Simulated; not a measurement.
# BeAu3: single points about a listed cell

How do energy, forces, pressure and gap of BeAu3 change under further strains and shifts, swapped elements, other functionals? Each case is one self-consistent run.

Method: DFT PBEsol, scalar-relativistic, plane waves, PAW.

## Step 1: The system as given

The structure is cubic, space group Pm-3m (No. 221). The conventional cell has a = 4.012 Å, b = 4.012 Å, c = 4.012 Å, α = 90.00°, β = 90.00°, γ = 90.00°. Be (site symmetry m-3m) has 12 Au at 2.84 Å as nearest neighbours. Around Au (site symmetry 4/mmm) lie 4 Be at 2.84 Å and 8 Au at 2.84 Å.

Coordinates:

```cif
data_structure
_symmetry_space_group_name_H-M 'P 1'
_symmetry_Int_Tables_number 1
_cell_length_a 4.0117
_cell_length_b 4.0117
_cell_length_c 4.0117
_cell_angle_alpha 90.000
_cell_angle_beta 90.000
_cell_angle_gamma 90.000
_cell_volume 64.56
loop_
_atom_site_label
_atom_site_type_symbol
_atom_site_fract_x
_atom_site_fract_y
_atom_site_fract_z
_atom_site_occupancy
Be1 Be 0.00000 0.00000 0.00000 1
Au1 Au 0.00000 0.50000 0.50000 1
Au2 Au 0.50000 0.00000 0.50000 1
Au3 Au 0.50000 0.50000 0.00000 1
```

The structure comes from the Materials Project (structure only).

## Step 2: One element swapped, cell strained: Au → Pt, first probe

The change: Pt takes all sites of Au, and lengths are scaled by 1.000 as a first guess of the size; strain xx, yy, zz, yz, xz, xy = +4.2, +4.2, +4.2, +0.0, +0.0, +0.0 %.

The input, input.yaml:

```yaml
crystal:
  lattice:
    - [4.1797563643, 0.0, 0.0]
    - [0.0, 4.1797563643, 0.0]
    - [0.0, 0.0, 4.1797563643]
  atoms:
    - { symbol: Be, position: [0.0, 0.0, 0.0] }
    - { symbol: Pt, position: [0.0, 0.5, 0.5] }
    - { symbol: Pt, position: [0.5, 0.0, 0.5] }
    - { symbol: Pt, position: [0.5, 0.5, 0.0] }
basis:
  ecutwfc: 420
kpoints:
  mp_grid: { grid: [4, 4, 4] }
hamiltonian:
  xc: pbesol
scf:
  occupations: { method: gaussian, width: 0.1 }
output:
  forces: true
  stress: true
  eigenvalues: true
```

Command:

```console
$ dft run input.yaml --threads 1 --pin off --max-ram 1331MiB --backend cpu --events-out ev --progress --plain --runs-dir out
```

What it wrote, shortened:

```text
Warning: RAYON_NUM_THREADS=1 ignored (pool sized by the plan → 1); use --threads N
[...]
Pseudopotentials: kind: paw
Pseudopotential: Be, paw, valence charge 2, recommended cutoff 420 eV (normal), Be.paw
Pseudopotential: Pt, paw, valence charge 18, recommended cutoff 420 eV (normal), Pt.paw
Functional definition: PBEsol
[...]
Crystal: 4 atoms, lattice volume = 73.022 Å³
Basis set: ecut = 420 eV, 1365 PW (Γ), exchange–correlation on 60×60×60 points (8 copies of the dense FFT grid, shifted against one another)
Bands: 34, of which v1, the nominal top of the filled ones, is band 28 counted from 1 (27 counted from 0)
Symmetry: 48 space group operations
Space group: Pm-3m (ITA 221), of the structure as read, at distance tolerance 4.2e-5 Å
k-points: 10 of 64
[...]
SCF iter   1: F=—  HF=-37240.306809 eV  |F-HF|=—  |Δ(HF+E_count)|=         —  Δρ=5.90e-3  dr2=1.68e-2  ethr=1.77e-3  ⟨swp⟩=5.2  Hψ=1273  notcnv=0  defer=1
[...]
SCF iter   7: F=-37240.300117 eV  HF=-37240.300117 eV  |F-HF|=1.73e-8  |Δ(HF+E_count)|=   7.54e-8  Δρ=4.51e-6  dr2=2.27e-8  ethr=1.79e-10  ⟨swp⟩=6.6  Hψ=1151  notcnv=0
[...]
SCF converged after 7 iterations
Free energy (F): -37240.300117 eV
[...]
E sigma→0 (E₀):  -37240.289210 eV
Entropy (-TS):   -0.021814 eV (-5.453 meV/atom)
Fermi energy:    13.613090 eV
[...]
--- Forces (eV/Å), atoms counted from 1 ---
  atom   1  Be    -0.00000000    -0.00000000    -0.00000000
  atom   2  Pt     0.00000000     0.00000000     0.00000000
  atom   3  Pt     0.00000000    -0.00000000    -0.00000000
  atom   4  Pt     0.00000000    -0.00000000    -0.00000000
[...]
--- Stress (GPa, compression-positive) ---
      -35.381273       0.000000       0.000000
       -0.000000     -35.381273       0.000000
        0.000000      -0.000000     -35.381273
  P = ⅓ Tr σ = -35.3813 GPa (-353.813 kbar)
--- Band table (eV; the first three rows and the last of 10) ---
[...]
```

Wall time 2.6 s (1 thread of an x86-64 CPU, shared host); peak memory 0.33 GiB.

## Step 3: Substitution of an element, cell strained: Au → Pt

Changes to input.yaml since step 2:

```diff
@@ -13,3 +13,3 @@
 kpoints:
-  mp_grid: { grid: [4, 4, 4] }
+  mp_grid: { grid: [10, 10, 10] }
 hamiltonian:
```

Command:

```console
$ dft run input.yaml --threads 1 --pin off --max-ram 1331MiB --backend cpu --events-out ev --progress --plain --runs-dir out
```

What it wrote, shortened:

```text
Warning: RAYON_NUM_THREADS=1 ignored (pool sized by the plan → 1); use --threads N
[...]
[... 4 set-up lines as earlier in the session ...]
[...]
Crystal: 4 atoms, lattice volume = 73.022 Å³
Basis set: ecut = 420 eV, 1365 PW (Γ), exchange–correlation on 60×60×60 points (8 copies of the dense FFT grid, shifted against one another)
Bands: 34, of which v1, the nominal top of the filled ones, is band 28 counted from 1 (27 counted from 0)
[... 2 set-up lines as earlier in the session ...]
k-points: 56 of 1000
[...]
SCF iter   1: F=—  HF=-37240.210010 eV  |F-HF|=—  |Δ(HF+E_count)|=         —  Δρ=4.64e-3  dr2=1.34e-2  ethr=1.77e-3  ⟨swp⟩=5.5  Hψ=7258  notcnv=0  defer=5
[...]
SCF iter   7: F=-37240.205336 eV  HF=-37240.205336 eV  |F-HF|=4.24e-8  |Δ(HF+E_count)|=   1.14e-7  Δρ=5.66e-6  dr2=5.24e-8  ethr=1.79e-10  ⟨swp⟩=7.0  Hψ=6570  notcnv=0
[...]
SCF converged after 7 iterations
Free energy (F): -37240.205336 eV
[...]
E sigma→0 (E₀):  -37240.191502 eV
Entropy (-TS):   -0.027667 eV (-6.917 meV/atom)
Fermi energy:    13.680273 eV
[...]
--- Forces (eV/Å), atoms counted from 1 ---
  atom   1  Be    -0.00000000     0.00000000    -0.00000000
  atom   2  Pt     0.00000000    -0.00000000    -0.00000000
  atom   3  Pt     0.00000000    -0.00000000     0.00000000
  atom   4  Pt     0.00000000     0.00000000    -0.00000000
[...]
--- Stress (GPa, compression-positive) ---
      -34.979723       0.000000       0.000000
       -0.000000     -34.979723       0.000000
        0.000000       0.000000     -34.979723
  P = ⅓ Tr σ = -34.9797 GPa (-349.797 kbar)
--- Band table (eV; the first three rows and the last of 56) ---
[...]
```

It took 11 s on 1 thread of an x86-64 CPU, shared host; peak memory 0.41 GiB.

## Step 4: Another functional, on a distorted cell: LDA

What differs from the listed cell: strain xx, yy, zz, yz, xz, xy = -0.7, -0.7, -0.7, +0.0, +0.0, +0.0 %.

The input, input.yaml:

```yaml
crystal:
  lattice:
    - [3.9835839409, 0.0, 0.0]
    - [0.0, 3.9835839409, 0.0]
    - [0.0, 0.0, 3.9835839409]
  atoms:
    - { symbol: Be, position: [0.0, 0.0, 0.0] }
    - { symbol: Au, position: [0.0, 0.5, 0.5] }
    - { symbol: Au, position: [0.5, 0.0, 0.5] }
    - { symbol: Au, position: [0.5, 0.5, 0.0] }
basis:
  ecutwfc: 420
kpoints:
  mp_grid: { grid: [10, 10, 10] }
hamiltonian:
  xc: lda
scf:
  occupations: { method: gaussian, width: 0.1 }
output:
  forces: true
  stress: true
  eigenvalues: true
  populations: true
```

Command:

```console
$ dft run input.yaml --threads 1 --pin off --max-ram 1331MiB --backend cpu --events-out ev --progress --plain --runs-dir out
```

What it wrote, shortened:

```text
Warning: RAYON_NUM_THREADS=1 ignored (pool sized by the plan → 1); use --threads N
[...]
[... 2 set-up lines as earlier in the session ...]
Pseudopotential: Au, paw, valence charge 19, recommended cutoff 420 eV (normal), Au.paw
Functional definition: SPW92
[...]
Crystal: 4 atoms, lattice volume = 63.215 Å³
Basis set: ecut = 420 eV, 1237 PW (Γ)
Bands: 36, of which v1, the nominal top of the filled ones, is band 30 counted from 1 (29 counted from 0)
[... 1 set-up line as earlier in the session ...]
Space group: Pm-3m (ITA 221), of the structure as read, at distance tolerance 4.0e-5 Å
k-points: 56 of 1000
[...]
SCF iter   1: F=—  HF=-38682.852717 eV  |F-HF|=—  |Δ(HF+E_count)|=         —  Δρ=6.57e-3  dr2=2.21e-2  ethr=1.77e-3  ⟨swp⟩=5.8  Hψ=8075  notcnv=0  defer=6
[...]
SCF iter   7: F=-38682.845799 eV  HF=-38682.845799 eV  |F-HF|=1.45e-8  |Δ(HF+E_count)|=   2.82e-7  Δρ=5.88e-6  dr2=2.27e-8  ethr=1.69e-10  ⟨swp⟩=7.1  Hψ=9886  notcnv=0
[...]
SCF converged after 7 iterations
Free energy (F): -38682.845799 eV
[...]
E sigma→0 (E₀):  -38682.841458 eV
Entropy (-TS):   -0.008682 eV (-2.171 meV/atom)
Fermi energy:    17.621908 eV
[...]
--- Forces (eV/Å), atoms counted from 1 ---
  atom   1  Be    -0.00000000     0.00000000     0.00000000
  atom   2  Au     0.00000000    -0.00000000     0.00000000
  atom   3  Au     0.00000000    -0.00000000     0.00000000
  atom   4  Au     0.00000000     0.00000000    -0.00000000
[...]
--- Stress (GPa, compression-positive) ---
       -8.705139       0.000000       0.000000
        0.000000      -8.705139       0.000000
        0.000000       0.000000      -8.705139
  P = ⅓ Tr σ = -8.7051 GPa (-87.051 kbar)
--- Band table (eV; the first three rows and the last of 56) ---
[...]
--- Löwdin populations: 4 sites ---
  site symbol       q [e]
     0     Be      1.0315
     1     Au     18.9397
     2     Au     18.9397
     3     Au     18.9397
  spilling = 0.019481 (of n_electrons = 59.000000)
```

Run time: 13 s. Hardware: 1 thread of an x86-64 CPU, shared host; peak memory 0.38 GiB.

Site by site:

| atom | Löwdin electrons |
| --- | --- |
| Be1 | 1.03 |
| Au2 | 18.94 |
| Au3 | 18.94 |
| Au4 | 18.94 |

The Löwdin counts miss 1.15 of the 59 electrons, which the atomic orbitals do not span, so they are no charges.

## Step 5: Another functional, on a distorted cell: LDA

What differs from the listed cell: strain xx, yy, zz, yz, xz, xy = -2.0, -2.0, -2.0, +0.0, +0.0, +0.0 %.

Changes to input.yaml since step 4:

```diff
@@ -2,5 +2,5 @@
   lattice:
-    - [3.9835839409, 0.0, 0.0]
-    - [0.0, 3.9835839409, 0.0]
-    - [0.0, 0.0, 3.9835839409]
+    - [3.9302282511, 0.0, 0.0]
+    - [0.0, 3.9302282511, 0.0]
+    - [0.0, 0.0, 3.9302282511]
   atoms:
@@ -22,2 +22 @@
   eigenvalues: true
-  populations: true
```

Command:

```console
$ dft run input.yaml --threads 1 --pin off --max-ram 1331MiB --backend cpu --events-out ev --progress --plain --runs-dir out
```

What it wrote, shortened:

```text
Warning: RAYON_NUM_THREADS=1 ignored (pool sized by the plan → 1); use --threads N
[...]
[... 4 set-up lines as earlier in the session ...]
[...]
Crystal: 4 atoms, lattice volume = 60.709 Å³
Basis set: ecut = 420 eV, 1213 PW (Γ)
Bands: 36, of which v1, the nominal top of the filled ones, is band 30 counted from 1 (29 counted from 0)
[... 1 set-up line as earlier in the session ...]
Space group: Pm-3m (ITA 221), of the structure as read, at distance tolerance 3.9e-5 Å
k-points: 56 of 1000
[...]
SCF iter   1: F=—  HF=-38682.942836 eV  |F-HF|=—  |Δ(HF+E_count)|=         —  Δρ=6.56e-3  dr2=2.22e-2  ethr=1.77e-3  ⟨swp⟩=5.9  Hψ=8060  notcnv=0  defer=3
[...]
SCF iter   7: F=-38682.935999 eV  HF=-38682.935999 eV  |F-HF|=1.09e-8  |Δ(HF+E_count)|=   2.39e-7  Δρ=5.48e-6  dr2=1.73e-8  ethr=1.69e-10  ⟨swp⟩=7.1  Hψ=9755  notcnv=0
[...]
SCF converged after 7 iterations
Free energy (F): -38682.935999 eV
[...]
E sigma→0 (E₀):  -38682.931423 eV
Entropy (-TS):   -0.009153 eV (-2.288 meV/atom)
Fermi energy:    18.632965 eV
[...]
--- Forces (eV/Å), atoms counted from 1 ---
  atom   1  Be    -0.00000000     0.00000000     0.00000000
  atom   2  Au     0.00000000     0.00000000     0.00000000
  atom   3  Au     0.00000000    -0.00000000     0.00000000
  atom   4  Au     0.00000000    -0.00000000     0.00000000
[...]
--- Stress (GPa, compression-positive) ---
       -2.559864       0.000000       0.000000
        0.000000      -2.559864       0.000000
        0.000000       0.000000      -2.559864
  P = ⅓ Tr σ = -2.5599 GPa (-25.599 kbar)
--- Band table (eV; the first three rows and the last of 56) ---
[...]
```

It took 9.9 s on 1 thread of an x86-64 CPU, shared host; peak memory 0.39 GiB.

## Step 6: A change within a subgroup

Against the listed cell: strain xx, yy, zz, yz, xz, xy = -2.7, -1.2, -2.7, +0.0, +0.0, +0.0 %; atoms moved by 0.10 Å root mean square, at most 0.14 Å.

The input, input.yaml:

```yaml
crystal:
  lattice:
    - [3.9039515768, 0.0, 0.0]
    - [0.0, 3.9641271668, 0.0]
    - [0.0, 0.0, 3.9039515768]
  atoms:
    - { symbol: Be, position: [0.0, 0.0, 0.0] }
    - { symbol: Au, position: [0.0, 0.4647478264, 0.5] }
    - { symbol: Au, position: [0.5, 0.0, 0.5] }
    - { symbol: Au, position: [0.5, 0.5352521736, 0.0] }
basis:
  ecutwfc: 420
kpoints:
  mp_grid: { grid: [10, 10, 10] }
hamiltonian:
  xc: pbesol
scf:
  occupations: { method: gaussian, width: 0.1 }
output:
  forces: true
  stress: true
  eigenvalues: true
  populations: true
```

Command:

```console
$ dft run input.yaml --threads 1 --pin off --max-ram 1331MiB --backend cpu --events-out ev --progress --plain --runs-dir out
```

What it wrote, shortened:

```text
Warning: RAYON_NUM_THREADS=1 ignored (pool sized by the plan → 1); use --threads N
[...]
[... 4 set-up lines as earlier in the session ...]
[...]
Crystal: 4 atoms, lattice volume = 60.417 Å³
Basis set: ecut = 420 eV, 1197 PW (Γ), exchange–correlation on 54×54×54 points (8 copies of the dense FFT grid, shifted against one another)
Bands: 36, of which v1, the nominal top of the filled ones, is band 30 counted from 1 (29 counted from 0)
Symmetry: 8 space group operations
Space group: P-4m2 (ITA 115), of the structure as read, at distance tolerance 3.9e-5 Å
k-points: 126 of 1000 (time reversal used)
[...]
SCF converged after 7 iterations
Free energy (F): -39111.426772 eV
[...]
E sigma→0 (E₀):  -39111.422797 eV
Entropy (-TS):   -0.007950 eV (-1.988 meV/atom)
Fermi energy:    18.906862 eV
[...]
--- Forces (eV/Å), atoms counted from 1 ---
  atom   1  Be     0.00000000     0.00000000     0.00000000
  atom   2  Au    -0.00000000     0.52245951     0.00000000
  atom   3  Au     0.00000000     0.00000000     0.00000000
  atom   4  Au    -0.00000000    -0.52245951     0.00000000
[...]
--- Stress (GPa, compression-positive) ---
        3.580269      -0.000000       0.000000
       -0.000000       4.328141       0.000000
        0.000000       0.000000       3.580269
  P = ⅓ Tr σ = 3.8296 GPa (38.296 kbar)
--- Band table (eV; the first three rows and the last of 126) ---
[...]
--- Löwdin populations: 4 sites ---
  site symbol       q [e]
     0     Be      1.0338
     1     Au     18.9287
     2     Au     18.9285
     3     Au     18.9287
  spilling = 0.020005 (of n_electrons = 59.000000)
```

Run time: 40 s. Hardware: 1 thread of an x86-64 CPU, shared host; peak memory 0.51 GiB.

Per atom:

| atom | Löwdin electrons |
| --- | --- |
| Be1 | 1.03 |
| Au2 | 18.93 |
| Au3 | 18.93 |
| Au4 | 18.93 |

The Löwdin counts miss 1.18 of the 59 electrons, which the atomic orbitals do not span, so they are no charges.

## Step 7: Results

```
step                                                case  energy (meV/atom)  pressure (GPa)  largest force (eV/Å)  gap on the mesh (eV)
   3  substitution of an element, cell strained: Au → Pt                n/a           -35.0                  0.00                  0.00
   4        another functional, on a distorted cell: LDA                n/a            -8.7                  0.00                  0.00
   5        another functional, on a distorted cell: LDA                n/a            -2.6                  0.00                  0.00
   6                          a change within a subgroup               +0.0             3.8                  0.52                  0.00
```

Energies are counted from step 6, with the smearing taken to zero. Other atoms or functionals have another zero of energy (n/a). A gap of 0.00 means none on the mesh at this level.

In words: The runs treat Au, Pt without spin-orbit coupling.
